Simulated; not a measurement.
# Ta: stress in a strained cell

Ta is deformed so: equal xy, yz and zx engineering shear strains of -2 %. What stress and forces result, by LAPW, PAW and all-electron datasets made for the crystal?

Computed with an electronic-structure code (DFT PBEsol, scalar-relativistic, unless a step's input says otherwise).

### 1 Starting point

Symmetry: Fm-3m, No. 225, cubic system. The conventional cell has a = 4.220 Å, b = 4.220 Å, c = 4.220 Å, α = 90.00°, β = 90.00°, γ = 90.00°. Around Ta (site symmetry m-3m) lie 12 Ta at 2.98 Å.

Coordinates:

```cif
data_structure
_symmetry_space_group_name_H-M 'P 1'
_symmetry_Int_Tables_number 1
_cell_length_a 2.9840
_cell_length_b 2.9840
_cell_length_c 2.9840
_cell_angle_alpha 60.000
_cell_angle_beta 60.000
_cell_angle_gamma 60.000
_cell_volume 18.79
loop_
_atom_site_label
_atom_site_type_symbol
_atom_site_fract_x
_atom_site_fract_y
_atom_site_fract_z
_atom_site_occupancy
Ta1 Ta 0.00000 0.00000 0.00000 1
```

### 2 The deformed structure

Space group Fm-3m before, R-3m after.

### 3 Full-potential LAPW

The input, input.yaml:

```yaml
crystal:
  lattice:
    - [-0.0422, 2.0889, 2.0889]
    - [2.0889, -0.0422, 2.0889]
    - [2.0889, 2.0889, -0.0422]
  atoms:
    - { symbol: Ta, position: [0.0, 0.0, 0.0] }
kpoints:
  mp_grid: { grid: [17, 17, 17] }
  band_path:
    path:
      - [0.0, 0.0, 0.0]
      - [0.5, 0.5, 0.5]
      - [0.2551801333, 0.5, 0.7448198667]
      - [-0.2551801333, 0.2551801333, 0.5]
      - [0.0, 0.0, 0.5]
      - [0.0, 0.0, 0.0]
      - [-0.3775900666, 0.0, 0.3775900666]
      - [0.0, 0.3775900666, 0.6224099334]
      - [0.0, 0.5, 0.5]
    npoints: 5
scf:
  occupations: { method: fermi_dirac, width: 0.05 }
hamiltonian:
  xc: pbesol
  pseudopotentials: { kind: all_electron, lapw: { basis_error: 0.001 } }
output:
  forces: true
  stress: true
  eigenvalues: true
```

On the command line:

```bash
dft run input.yaml --threads 1 --pin off --max-ram 3072MiB --backend cpu --events-out ev --progress --plain --runs-dir out
```

Output, shortened:

```text
LAPW: plane waves up to 7.942 Å⁻¹, error target 1.0e-3 eV per atom; small_component_spin mean_spin; Ta in spheres of 1.477 Å, 37 of its electrons in bands, Dirac shells []
[...]
Pseudopotentials: kind: all_electron
Pseudopotential: Ta, LAPW, valence charge 37, Koelling and Harmon's equation, gaussian nucleus
Functional definition: PBEsol
[...]
Crystal: 1 atoms, lattice volume = 18.782 Å³
Basis set: ecut = 240.30279208150796 eV, 169 PW (Γ), exchange–correlation at level 2
Bands: 23, of which v1, the nominal top of the filled ones, is band 19 counted from 1 (18 counted from 0)
Symmetry: 12 space group operations
Space group: R-3m (ITA 166), of the structure as read, at distance tolerance 2.7e-5 Å
k-points: 489 of 4913
[...]
SCF iter   1: F=—  HF=-424443.281140 eV  |F-HF|=—  |Δ(HF+E_count)|=         —  Δρ=2.80e-2  dr2=9.00e-2  ethr=2.42e-4  ⟨swp⟩=3.0  Hψ=71021  notcnv=0
[...]
the basis was enlarged: its passes take 254.7 KiB over the memory plan, 1 of 1 planned eigensolver slots
[...]
SCF iter   8: F=-424443.102477 eV  HF=-424443.102477 eV  |F-HF|=5.01e-8  |Δ(HF+E_count)|=   4.06e-7  Δρ=2.23e-5  dr2=9.44e-8  ethr=4.89e-9  ⟨swp⟩=2.0  Hψ=33143  notcnv=0
[...]
NSCF: frozen V_eff on 41 k-points
SCF converged after 8 iterations
Free energy (F): -424443.102477 eV
[...]
E sigma→0 (E₀):  -424443.097478 eV
Entropy (-TS):   -0.009997 eV (-9.997 meV/atom)
Fermi energy:    23.881453 eV
[...]
--- Forces (eV/Å), atoms counted from 1 ---
  atom   1  Ta     0.00000000     0.00000000     0.00000000
[...]
--- Stress (GPa, compression-positive) ---
       -6.001362       1.071856       1.071856
        1.071856      -6.001362       1.071856
        1.071856       1.071856      -6.001362
  P = ⅓ Tr σ = -6.0014 GPa (-60.014 kbar)
--- Band table (eV; the first three rows and the last of 489) ---
  k-point 0: bands = ["-192.3710", "-192.3710", "-192.3508", "-192.3499", "-192.3499", "-43.6602", "-9.6825", "-9.6825", "-9.6126", "4.5502", "4.5505", "4.5505", "4.5536", "4.6055", "4.6164", "4.6164", "15.7612", "24.1325", "24.1325", "24.6699", "27.3226", "27.3226", "36.0347"]
[...]
```

It took 53 s on 1 thread of Arm Neoverse V1, shared host; peak memory 0.66 GiB.

This run gives: pressure -6.00 GPa; no gap.

### 4 PAW on the default files

The input, input.yaml:

```yaml
crystal:
  lattice:
    - [-0.0422, 2.0889, 2.0889]
    - [2.0889, -0.0422, 2.0889]
    - [2.0889, 2.0889, -0.0422]
  atoms:
    - { symbol: Ta, position: [0.0, 0.0, 0.0] }
kpoints:
  mp_grid: { grid: [17, 17, 17] }
scf:
  occupations: { method: fermi_dirac, width: 0.05 }
hamiltonian:
  xc: pbesol
  pseudopotentials: { kind: paw }
output:
  forces: true
  stress: true
  eigenvalues: true
  efg: { contact_densities: true }
```

On the command line:

```bash
dft run input.yaml --threads 1 --pin off --max-ram 3072MiB --backend cpu --events-out ev --progress --plain --runs-dir out
```

Output, shortened:

```text
Ta: output.efg is read without spin–orbit coupling, which moves field gradients at and beside such atoms by some per cent and up to a factor of two; PAW files take it under magnetization.noncollinear and magnetization.spin_orbit
[...]
Pseudopotentials: kind: paw
Pseudopotential: Ta, paw, valence charge 13, recommended cutoff 420 eV (normal)
[... 1 set-up line as earlier in the session ...]
[...]
Crystal: 1 atoms, lattice volume = 18.782 Å³
Basis set: ecut = 420 eV, 337 PW (Γ), exchange–correlation on 40×40×40 points (8 copies of the dense FFT grid, shifted against one another)
Bands: 11, of which v1, the nominal top of the filled ones, is band 7 counted from 1 (6 counted from 0)
[... 2 set-up lines as earlier in the session ...]
k-points: 489 of 4913
[...]
SCF converged after 6 iterations
Free energy (F): -9806.224664 eV
[...]
E sigma→0 (E₀):  -9806.219672 eV
Entropy (-TS):   -0.009985 eV (-9.985 meV/atom)
Fermi energy:    17.968350 eV
[...]
--- Forces (eV/Å), atoms counted from 1 ---
  atom   1  Ta    -0.00000000    -0.00000000     0.00000000
[...]
--- Stress (GPa, compression-positive) ---
       -6.006515       1.091311       1.091311
        1.091311      -6.006515       1.091311
        1.091311       1.091311      -6.006515
  P = ⅓ Tr σ = -6.0065 GPa (-60.065 kbar)
--- PAW observables at the nuclei: V_zz in 10²¹ V/m², potentials from the cell's mean, atoms counted from 1 ---
  atom   1  Ta V_zz =    -0.275733   η = 0.0000   by run symmetry: allowed
            electrostatic potential = -14500.344152 V   contact ρ = 8144262.879231 e/Å³
--- Band table (eV; the first three rows and the last of 489) ---
  k-point 0: bands = ["-49.5649", "-15.5860", "-15.5860", "-15.5157", "9.8501", "18.2227", "18.2227", "18.7604", "21.4138", "21.4138", "30.1472"]
[...]
```

Wall time 7.4 s (1 thread of Arm Neoverse V1, shared host); peak memory 0.41 GiB.

Read from it: pressure -6.01 GPa; no gap; Vzz Ta -0.28 (η = 0.00) (10²¹ V/m²).

### 5 All-electron PAW on datasets made for the crystal

Changes to input.yaml since step 4:

```diff
@@ -13,3 +13,3 @@
   xc: pbesol
-  pseudopotentials: { kind: paw }
+  pseudopotentials: { kind: all_electron, datasets: crystal }
 output:
```

On the command line:

```bash
dft run input.yaml --threads 1 --pin off --max-ram 3072MiB --backend cpu --events-out ev --progress --plain --runs-dir out
```

Output, shortened:

```text
[...]
Ta: output.efg is read without spin–orbit coupling, which moves field gradients at and beside such atoms by some per cent and up to a factor of two; PAW files take it under magnetization.noncollinear and magnetization.spin_orbit
[...]
[... 1 set-up line as earlier in the session ...]
Pseudopotential: Ta, paw, valence charge 27, recommended cutoff 240 eV (normal), Koelling and Harmon's equation, gaussian nucleus
[... 1 set-up line as earlier in the session ...]
[...]
Crystal: 1 atoms, lattice volume = 18.782 Å³
Basis set: ecut = 240 eV, 169 PW (Γ), exchange–correlation on 30×30×30 points (8 copies of the dense FFT grid, shifted against one another)
Bands: 11, of which v1, the nominal top of the filled ones, is band 7 counted from 1 (6 counted from 0)
[... 2 set-up lines as earlier in the session ...]
k-points: 489 of 4913
[...]
Fermi energy:    23.881372 eV
[...]
  The terms above E_closure are by the made datasets' own strengths, without shells solved beside the bands.
--- Forces (eV/Å), atoms counted from 1 ---
  atom   1  Ta    -0.00000000     0.00000000    -0.00000000
[...]
--- Stress (GPa, compression-positive) ---
       -6.003506       1.070970       1.070970
        1.070970      -6.003506       1.070970
        1.070970       1.070970      -6.003506
  P = ⅓ Tr σ = -6.0035 GPa (-60.035 kbar)
  It holds what live shells' own plane waves past their cutoff add
--- PAW observables at the nuclei: V_zz in 10²¹ V/m², potentials from the cell's mean, atoms counted from 1 ---
  atom   1  Ta V_zz =    -0.359676   η = 0.0000   by run symmetry: allowed
            electrostatic potential = -14497.553199 V   contact ρ = 8140284.020591 e/Å³
--- Band table (eV; the first three rows and the last of 489) ---
  k-point 0: bands = ["-43.6604", "-9.6826", "-9.6826", "-9.6130", "15.7612", "24.1324", "24.1324", "24.6697", "27.3226"]
[...]
```

It took 47 s on 1 thread of Arm Neoverse V1, shared host; peak memory 0.94 GiB.

In short: pressure -6.00 GPa; no gap; Vzz Ta -0.36 (η = 0.00) (10²¹ V/m²).

### 6 Stress and forces compared

Stress (GPa, compression positive):

| method | xx | yy | zz | yz | xz | xy |
| --- | --- | --- | --- | --- | --- | --- |
| LAPW | -6.00 | -6.00 | -6.00 | 1.07 | 1.07 | 1.07 |
| PAW | -6.01 | -6.01 | -6.01 | 1.09 | 1.09 | 1.09 |
| crystal datasets | -6.00 | -6.00 | -6.00 | 1.07 | 1.07 | 1.07 |

| method | pressure (GPa) | Vzz Ta (10²¹ V/m²) | SCF cycles, all passes |
| --- | --- | --- | --- |
| LAPW | -6.00 | – | 8 |
| PAW | -6.01 | -0.28 | 6 |
| crystal datasets | -6.00 | -0.36 | 8 |

### 7 Outcome

```
                                 quantity                                              value
                                 pressure  LAPW -6.00, PAW -6.01, crystal datasets -6.00 GPa
largest shear or deviatoric stress (LAPW)                                           1.07 GPa
```

What this shows: The largest part of the stress beyond the pressure is 1.07 GPa in size. No run of the undeformed cell stands beside it, so the pressure holds what the given cell had before the change. PAW: stress within 0.02 GPa of LAPW. Crystal datasets: stress within 0.01 GPa of LAPW. Spin-orbit coupling is left out, though the cell holds Ta; in elements this heavy it can shift bands and gaps by tenths of an eV.
